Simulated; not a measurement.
# SnH2+ (doublet): inputs that go wrong at scale of all distances = 0.871

3 inputs are run for SnH2+ (doublet) as typed; the log has to tell whether the result can be used and what must change.

Method: the settings change from run to run; program: unnamed code, Gaussian basis.

9 further runs of the same task are left out: 7 that didn't finish, 2 set aside as unsound or not needed.

**1. What is computed**

The geometry derives from a PBE0/def2-TZVP stationary point (not a proven minimum). All distances are scaled together. No spin-orbit coupling is included. Elements past krypton take def2 core potentials.

3 atoms, charge 1, spin multiplicity 2.

Atoms are counted from 1 here; the program's logs count them from 0.

Bond lengths: Sn1–H2 1.442 Å, Sn1–H3 1.442 Å. Angles: H2–Sn1–H3 180.0°.

**2. Try 1**

in.yaml

```yaml
crystal:
  periodic: [false, false, false]
  atoms:
    - {symbol: Sn, position_ang: [0.000000, 0.000000, 0.000000]}
    - {symbol: H, position_ang: [0.000000, 0.000000, -1.441853]}
    - {symbol: H, position_ang: [0.000000, 0.000000, 1.441853]}
basis:
  gaussian: {orbitals: def2-mTZVP, point_charges: [{charge: 1.00, position_ang: [4.004, -0.107, -0.661]}]}
total_charge: 1
magnetization: {spin_polarized: false, initial_magnetization: 1}
correlation: {method: CCSDT(Q), electrons: outside_noble_gas}
scf: {lower_state_search: full}
```

On the command line:

```console
> dft run in.yaml --threads 1 --pin off --events-out ev --progress --plain --max-ram 2393MiB
```

Standard output:

```text
Error: YAML parse error: error: line 11 column 23: unknown variant `CCSDT(Q)`, expected one of mp2, rpa, ccsd, ccsd_t, bccd, bccd_t, ccsdt, ccsdt_q, ccsdt_q_b, ccsdtq, fci, sc_nevpt2, fic_nevpt4_sd, fic_mrcisd_q, fic_mrcisd_q_relaxed
  --> <input>:11:23
   |
 9 | total_charge: 1
10 | magnetization: {spin_polarized: false, initial_magnetization: 1}
11 | correlation: {method: CCSDT(Q), electrons: outside_noble_gas}
   |                       ^ unknown variant `CCSDT(Q)`, expected one of mp2, rpa, ccsd, ccsd_t, bccd, bccd_t, ccsdt, ccsdt_q, ccsdt_q_b, ccsdtq, fci, sc_nevpt2, fic_nevpt4_sd, fic_mrcisd_q, fic_mrcisd_q_relaxed
12 | scf: {lower_state_search: full}
   |
```

Wall time 0.03 s (1 thread of Arm Neoverse V1, shared host).

**Diagnosis.** The run was refused. The method's name isn't one that the program knows. Cure: name one from the list in the message.

**3. Try 2**

in.yaml

```yaml
crystal:
  periodic: [false, false, false]
  atoms:
    - {symbol: Sn, position_ang: [0.000000, 0.000000, 0.000000]}
    - {symbol: H, position_ang: [0.000000, 0.000000, -1.441853]}
    - {symbol: H, position_ang: [0.000000, 0.000000, 1.441853]}
basis:
  gaussian: {orbitals: def2-SVPD}
total_charge: 1
magnetization: {spin_polarized: false, initial_magnetization: 1}
correlation: {method: sc_nevpt2, electrons: all, active_space: {window: {electrons: 3, orbitals: 3}, states: [{multiplicity: 2, irrep: T2g, weights: [1]}]}}
accuracy: high
```

The command is unchanged.

Standard output:

```text
Functional definition: HF
  name "HF"
  cite "Fock, Z. Phys. 61, 126 (1930) doi:10.1007/BF01340294"
  parent pbe
  exchange = exact_x
  correlation = 0
1043 factors; integrals over basis functions are off by at most 3.0e-9 eV
mean field evaluation 1: about -5825.9130 eV, gradient 7.1e0 eV
mean field evaluation 2: about -5825.9390 eV, gradient 7.2e0 eV
mean field evaluation 4: about -5826.2001 eV, gradient 1.7e-1 eV
mean field evaluation 8: about -5826.2003 eV, gradient 3.2e-4 eV
mean field evaluation 16: about -5826.2001 eV, gradient 1.4e-1 eV
mean field -5826.20030528 eV, -214.1089120788 hartree, gradient 8.0e-9 eV, S^2 0.750000; 2 other end points of the search recorded, 0 dependent functions left out
reference -5826.20030528 eV, -214.1089120788 hartree; 12, 11 occupied and 36, 37 virtual orbitals, 1043 factors
Error: the irrep T2g is not accepted for these orbitals, which take Ag, B3u, B2u, B1g, B1u, B2g, B3g, Au, or 1 to 8
```

Wall time 1.1 s (1 thread of Arm Neoverse V1, shared host).

What is wrong: The run stopped with an error. The symmetry label isn't in the molecule's group. Fix: name an irrep that the log lists.

**4. Try 3**

in.yaml

```yaml
crystal:
  periodic: [false, false, false]
  atoms:
    - {symbol: Sn, position_ang: [0.000000, 0.000000, 0.000000]}
    - {symbol: H, position_ang: [0.000000, 0.000000, -1.441853]}
    - {symbol: H, position_ang: [0.000000, 0.000000, 1.441853]}
basis:
  gaussian: {orbitals: def2-mTZVP}
total_charge: 1
magnetization: {spin_polarized: false, initial_magnetization: 1}
correlation: {active_space: {window: {electrons: 3, orbitals: 3}, states: [{multiplicity: 2, weights: []}]}}
```

Same command.

Standard output:

```text
Error: set 0 has no weights, but each of its states needs one positive weight
```

It took 0.03 s on 1 thread of Arm Neoverse V1, shared host.

What is wrong: The run was refused. The list of states asked for (weights, spin or count) can't be met. To mend it, mend what the message names.

**5. How the runs ended**

```csv
try,level,ended,cause,time
1,'CCSDT(Q)'/def2-mTZVP,refused,the method's name isn't one that the program knows,0.03 s
2,"NEVPT2(3,3)/def2-SVPD",stopped by an error,the symmetry label isn't in the molecule's group,1.1 s
3,"CASSCF(3,3)/def2-mTZVP",refused,"the list of states asked for (weights, spin or count) can't be met",0.03 s
```

2 refused, 1 stopped by an error.
